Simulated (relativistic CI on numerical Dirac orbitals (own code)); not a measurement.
# Tm VI (Tm⁵⁺): levels and lines, part 2 of 2

Aim: the low levels of Tm⁵⁺, their labels and the strongest lines; runs with one setting changed show what the result hangs on.

Calculated with an in-house relativistic CI code, version 3; Dirac-Coulomb-Breit CI, KLI orbitals optimised for each configuration. Earlier steps stand in the parts before.

**4. Slater integrals scaled by 1**

The run's settings:

```ini
atom Tm  Z=69  charge=5  electrons=64
nucleus A=169  rms_radius_fm=5.2256
hamiltonian dirac-coulomb  breit=on  qed=on  c_scale=1
orbitals kli  potential=per-configuration
slater_scale 1
correlation p86
mixing on
configurations
  [Kr] 4d10 4f11 5s2 5p5
  [Xe] 4f10
  [Xe] 4f9 5d
  [Kr] 4d10 4f13 5s2 5p3
  [Kr] 4d10 4f12 5s2 5p4
  [Kr] 4d10 4f11 5s 5p6
  [Xe] 4f9 6s
  [Kr] 4d10 4f10 5s2 5p5 6s
  [Xe] 4f9 6p
  [Xe] 4f9 5f
  [Kr] 4d10 4f11 5s2 5p4 6s
  [Kr] 4d10 4f13 5p5
  [Kr] 4d10 4f12 5s 5p5
  [Kr] 4d10 4f13 5s 5p4
  [Kr] 4d10 4f12 5p6
  [Kr] 4d10 4f10 5s 5p6 6s
  [Kr] 4d10 4f11 5p6 6p
end
```

From the record:

```text
{
  "status": "converged",
  "levels [i, E_cm, J2, conf, term, w_term, w_jj]": [
    [0, 0, 16, "4f10 5s2 5p6", "5I", 0.9281, 0.5828],
    [1, 6925.2337, 14, "4f10 5s2 5p6", "5I", 0.9658, 0.7599],
    [2, 11746.353, 12, "4f10 5s2 5p6", "5I", 0.9476, 0.6125],
    [3, 15275.083, 10, "4f10 5s2 5p6", "5I", 0.9066, 0.364],
    [4, 18087.611, 8, "4f10 5s2 5p6", "5I", 0.8931, 0.38],
    [5, 23482.081, 10, "4f10 5s2 5p6", "5F", 0.7586, 0.4615],
    [6, 27304.842, 4, "4f10 5s2 5p6", "5S", 0.6222, 0.485],
    [7, 27852.295, 16, "4f10 5s2 5p6", "3K", 0.7313, 0.391],
    [8, 27952.232, 8, "4f10 5s2 5p6", "5F", 0.9067, 0.4582],
    [9, 30671.35, 6, "4f10 5s2 5p6", "5F", 0.886, 0.6588],
    [10, 31053.291, 4, "4f10 5s2 5p6", "5F", 0.5448, 0.3824],
    [11, 32777.214, 2, "4f10 5s2 5p6", "5F", 0.7584, 0.6525],
    "... 388 more rows left out ..."
  ],
  "n_levels_all": 9855,
  "total_energy [Ha]": -13551.174607,
  "configurations [conf, odd, states, E_av_cm, breit_Ha, qed_Ha, corr_Ha]": [
    ["4f11 5s2 5p5", 0, 2184, 188941, 13.45, 9.075, -4.387],
    ["4f10 5s2 5p6", 0, 1001, 70838.6, 13.46, 9.076, -4.38],
    ["4f9 5s2 5p6 5d", 1, 20020, 299223, 13.47, 9.077, -4.363],
    ["4f13 5s2 5p3", 0, 280, 516979, 13.44, 9.073, -4.401],
    ["4f12 5s2 5p4", 0, 1365, 338869, 13.44, 9.074, -4.394],
    ["4f11 5s 5p6", 1, 728, 458914, 13.45, 9.07, -4.384],
    ["4f9 5s2 5p6 6s", 1, 4004, 387881, 13.47, 9.078, -4.341],
    ["4f10 5s2 5p5 6s", 1, 12012, 455837, 13.46, 9.077, -4.348],
    ["4f9 5s2 5p6 6p", 0, 12012, 457309, 13.47, 9.077, -4.338],
    ["4f9 5s2 5p6 5f", 0, 28028, 549185, 13.47, 9.077, -4.337],
    ["4f11 5s2 5p4 6s", 1, 10920, 560033, 13.45, 9.076, -4.356],
    ["4f13 5p5", 0, 84, 1.02281e+06, 13.44, 9.064, -4.395],
    ["4f12 5s 5p5", 1, 1092, 592517, 13.44, 9.069, -4.391],
    ["4f13 5s 5p4", 1, 420, 754864, 13.44, 9.069, -4.398],
    "... 3 more rows left out ..."
  ]
}
```

Run time: 19 s. Hardware: 1 thread, shared host.

Shifts of the excitation energies against the main run, counted from its lowest level (cm⁻¹):

```tsv
level	main run	shift
4f10 5s2 5p6 5I7	7042.6	-117.4
4f10 5s2 5p6 5I6	11703.0	+43.3
4f10 5s2 5p6 5I5	14967.2	+307.9
4f10 5s2 5p6 5I4	17737.6	+350.0
4f10 5s2 5p6 5F5	20341	+3141.1
4f10 5s2 5p6 5S2 + 3P	23615	+3690.2
4f10 5s2 5p6 3K8	24354	+3497.8
4f10 5s2 5p6 5F4	24850	+3102.4
4f10 5s2 5p6 5F3	27568	+3103.8
4f10 5s2 5p6 5F2 + 5S	27602	+3451.3
4f10 5s2 5p6 5G6	28753	+4402.4
4f10 5s2 5p6 5F1	29396	+3381.3
```

**5. Without the Breit term**

The settings differ from step 4 so:

```diff
@@ -2,5 +2,5 @@
 nucleus A=169  rms_radius_fm=5.2256
-hamiltonian dirac-coulomb  breit=on  qed=on  c_scale=1
+hamiltonian dirac-coulomb  breit=off  qed=on  c_scale=1
 orbitals kli  potential=per-configuration
-slater_scale 1
+slater_scale 0.85
 correlation p86
```

From the record:

```text
{
  "status": "converged",
  "levels [i, E_cm, J2, conf, term, w_term, w_jj]": [
    [0, 0, 16, "4f10 5s2 5p6", "5I", 0.8993, 0.6317],
    [1, 7324.8148, 14, "4f10 5s2 5p6", "5I", 0.9527, 0.7871],
    [2, 12042.069, 12, "4f10 5s2 5p6", "5I", 0.9139, 0.5631],
    [3, 15228.56, 10, "4f10 5s2 5p6", "5I", 0.8065, 0.3294],
    [4, 18071.385, 8, "4f10 5s2 5p6", "5I", 0.8337, 0.3687],
    [5, 20092.552, 10, "4f10 5s2 5p6", "5F", 0.6629, 0.4533],
    [6, 23073.278, 4, "4f10 5s2 5p6", "5S", 0.4382, 0.6591],
    [7, 24596.073, 16, "4f10 5s2 5p6", "3K", 0.6559, 0.4278],
    [8, 24749.997, 8, "4f10 5s2 5p6", "5F", 0.8697, 0.4571],
    [9, 27428.735, 4, "4f10 5s2 5p6", "5F", 0.374, 0.4811],
    [10, 27550.268, 6, "4f10 5s2 5p6", "5F", 0.8432, 0.7147],
    [11, 28620.571, 12, "4f10 5s2 5p6", "5G", 0.5714, 0.4449],
    "... 388 more rows left out ..."
  ],
  "n_levels_all": 9855,
  "total_energy [Ha]": -13564.599162,
  "configurations [conf, odd, states, E_av_cm, breit_Ha, qed_Ha, corr_Ha]": [
    ["4f11 5s2 5p5", 0, 2184, 182960, 13.45, 9.075, -4.387],
    ["4f10 5s2 5p6", 0, 1001, 62968.3, 13.46, 9.076, -4.38],
    ["4f9 5s2 5p6 5d", 1, 20020, 290160, 13.47, 9.077, -4.363],
    ["4f13 5s2 5p3", 0, 280, 514346, 13.44, 9.073, -4.401],
    ["4f12 5s2 5p4", 0, 1365, 334628, 13.44, 9.074, -4.394],
    ["4f11 5s 5p6", 1, 728, 452935, 13.45, 9.07, -4.384],
    ["4f9 5s2 5p6 6s", 1, 4004, 378627, 13.47, 9.078, -4.341],
    ["4f10 5s2 5p5 6s", 1, 12012, 448653, 13.46, 9.077, -4.348],
    ["4f9 5s2 5p6 6p", 0, 12012, 448016, 13.47, 9.077, -4.338],
    ["4f9 5s2 5p6 5f", 0, 28028, 540214, 13.47, 9.077, -4.337],
    ["4f11 5s2 5p4 6s", 1, 10920, 554761, 13.45, 9.076, -4.356],
    ["4f13 5p5", 0, 84, 1.02024e+06, 13.44, 9.064, -4.395],
    ["4f12 5s 5p5", 1, 1092, 588293, 13.44, 9.069, -4.391],
    ["4f13 5s 5p4", 1, 420, 752260, 13.44, 9.069, -4.398],
    "... 3 more rows left out ..."
  ]
}
```

Run time: 17 s. Hardware: 1 thread, shared host.

Shifts of the excitation energies against the main run, counted from its lowest level (cm⁻¹):

```tsv
level	main run	shift
4f10 5s2 5p6 5I7	7042.6	+282.2
4f10 5s2 5p6 5I6	11703.0	+339.0
4f10 5s2 5p6 5I5	14967.2	+261.4
4f10 5s2 5p6 5I4	17737.6	+333.8
4f10 5s2 5p6 5F5	20341	-248.5
4f10 5s2 5p6 5S2 + 3P	23615	-541.3
4f10 5s2 5p6 3K8	24354	+241.6
4f10 5s2 5p6 5F4	24850	-99.8
4f10 5s2 5p6 5F3	27568	-17.3
4f10 5s2 5p6 5F2 + 5S	27602	-173.2
4f10 5s2 5p6 5G6	28753	-132.9
4f10 5s2 5p6 5F1	29396	-101.6
```

**6. Without configuration mixing**

The settings differ from step 5 so:

```diff
@@ -2,3 +2,3 @@
 nucleus A=169  rms_radius_fm=5.2256
-hamiltonian dirac-coulomb  breit=off  qed=on  c_scale=1
+hamiltonian dirac-coulomb  breit=on  qed=on  c_scale=1
 orbitals kli  potential=per-configuration
@@ -6,3 +6,3 @@
 correlation p86
-mixing on
+mixing off
 configurations
```

From the record:

```text
{
  "status": "converged",
  "levels [i, E_cm, J2, conf, term, w_term, w_jj]": [
    [0, 0, 16, "4f10 5s2 5p6", "5I", 0.9093, 0.6239],
    [1, 7140.0678, 14, "4f10 5s2 5p6", "5I", 0.9597, 0.7843],
    [2, 11839.499, 12, "4f10 5s2 5p6", "5I", 0.9262, 0.5767],
    [3, 15104.395, 10, "4f10 5s2 5p6", "5I", 0.8398, 0.3418],
    [4, 17905.663, 8, "4f10 5s2 5p6", "5I", 0.8512, 0.3735],
    [5, 20417.699, 10, "4f10 5s2 5p6", "5F", 0.6816, 0.4732],
    [6, 23552.359, 4, "4f10 5s2 5p6", "5S", 0.4753, 0.6315],
    [7, 24124.346, 16, "4f10 5s2 5p6", "3K", 0.6749, 0.4119],
    [8, 25032.466, 8, "4f10 5s2 5p6", "5F", 0.8823, 0.4646],
    [9, 27691.057, 4, "4f10 5s2 5p6", "5F", 0.3995, 0.46],
    [10, 27766.317, 6, "4f10 5s2 5p6", "5F", 0.8544, 0.7085],
    [11, 28879.437, 12, "4f10 5s2 5p6", "5G", 0.5463, 0.4428],
    "... 388 more rows left out ..."
  ],
  "n_levels_all": 9855,
  "total_energy [Ha]": -13551.127199,
  "configurations [conf, odd, states, E_av_cm, breit_Ha, qed_Ha, corr_Ha]": [
    ["4f11 5s2 5p5", 0, 2184, 178536, 13.45, 9.075, -4.387],
    ["4f10 5s2 5p6", 0, 1001, 60433.8, 13.46, 9.076, -4.38],
    ["4f9 5s2 5p6 5d", 1, 20020, 288819, 13.47, 9.077, -4.363],
    ["4f13 5s2 5p3", 0, 280, 506575, 13.44, 9.073, -4.401],
    ["4f12 5s2 5p4", 0, 1365, 328464, 13.44, 9.074, -4.394],
    ["4f11 5s 5p6", 1, 728, 448509, 13.45, 9.07, -4.384],
    ["4f9 5s2 5p6 6s", 1, 4004, 377476, 13.47, 9.078, -4.341],
    ["4f10 5s2 5p5 6s", 1, 12012, 445432, 13.46, 9.077, -4.348],
    ["4f9 5s2 5p6 6p", 0, 12012, 446904, 13.47, 9.077, -4.338],
    ["4f9 5s2 5p6 5f", 0, 28028, 538780, 13.47, 9.077, -4.337],
    ["4f11 5s2 5p4 6s", 1, 10920, 549629, 13.45, 9.076, -4.356],
    ["4f13 5p5", 0, 84, 1.01241e+06, 13.44, 9.064, -4.395],
    ["4f12 5s 5p5", 1, 1092, 582112, 13.44, 9.069, -4.391],
    ["4f13 5s 5p4", 1, 420, 744459, 13.44, 9.069, -4.398],
    "... 3 more rows left out ..."
  ]
}
```

Run time: 20 s. Hardware: 1 thread, shared host.

How the levels moved (cm⁻¹, from the main run's lowest level):

```tsv
level	main run	shift
4f10 5s2 5p6 5I7	7042.6	+97.5
4f10 5s2 5p6 5I6	11703.0	+136.5
4f10 5s2 5p6 5I5	14967.2	+137.2
4f10 5s2 5p6 5I4	17737.6	+168.0
4f10 5s2 5p6 5F5	20341	+76.7
4f10 5s2 5p6 5S2 + 3P	23615	-62.2
4f10 5s2 5p6 3K8	24354	-230.1
4f10 5s2 5p6 5F4	24850	+182.6
4f10 5s2 5p6 5F3	27568	+198.7
4f10 5s2 5p6 5F2 + 5S	27602	+89.1
4f10 5s2 5p6 5G6	28753	+126.0
4f10 5s2 5p6 5F1	29396	+141.1
```

**7. The runs side by side**

What follows sums up all 2 parts.

| run | time | mean size of shift, levels followed (cm⁻¹) | lowest level |
| --- | --- | --- | --- |
| main run | 18 s | 0 | 4f10 5s2 5p6 5I8 |
| correlation estimate lda-sx | 18 s | 0.5 | 4f10 5s2 5p6 5I8 |
| Slater integrals scaled by 1 | 19 s | 2382 | 4f10 5s2 5p6 5I8 |
| without the Breit term | 17 s | 231 | 4f10 5s2 5p6 5I8 |
| without configuration mixing | 20 s | 137 | 4f10 5s2 5p6 5I8 |

**8. Results**

| quantity | value |
| --- | --- |
| lowest level | 4f10 5s2 5p6 5I8 |
| first excitation | 4f10 5s2 5p6 5I7, 7042.6 cm⁻¹ |
| lowest level of the other parity | 4f9 5s2 5p6 5d 7H°8, 205160 cm⁻¹ |
| levels in the model | 9855 |
| fastest E1 line (by rate) to the lowest level among the lowest 400 of 9855 levels | 45.59 nm, from 4f9 5s2 5p6 5d 5I°8 |

4f10 5s2 5p6 5I8 comes out lowest; its LS label holds 91 % and its jj label 62 %; over the low levels the means are 73 and 53 %, so LS coupling describes them better. Of the changes tried, the run «Slater integrals scaled by 1» moves the low levels most, by 2382 cm⁻¹ on average. Low levels that differ in the count of f electrons can be misplaced by several ten thousand cm⁻¹. The computed lowest level is not the ground level that NIST tabulates (4f11 5p5 5I8), so the order of the lowest levels is not to be trusted. Lifetimes count radiative decay inside the model alone.
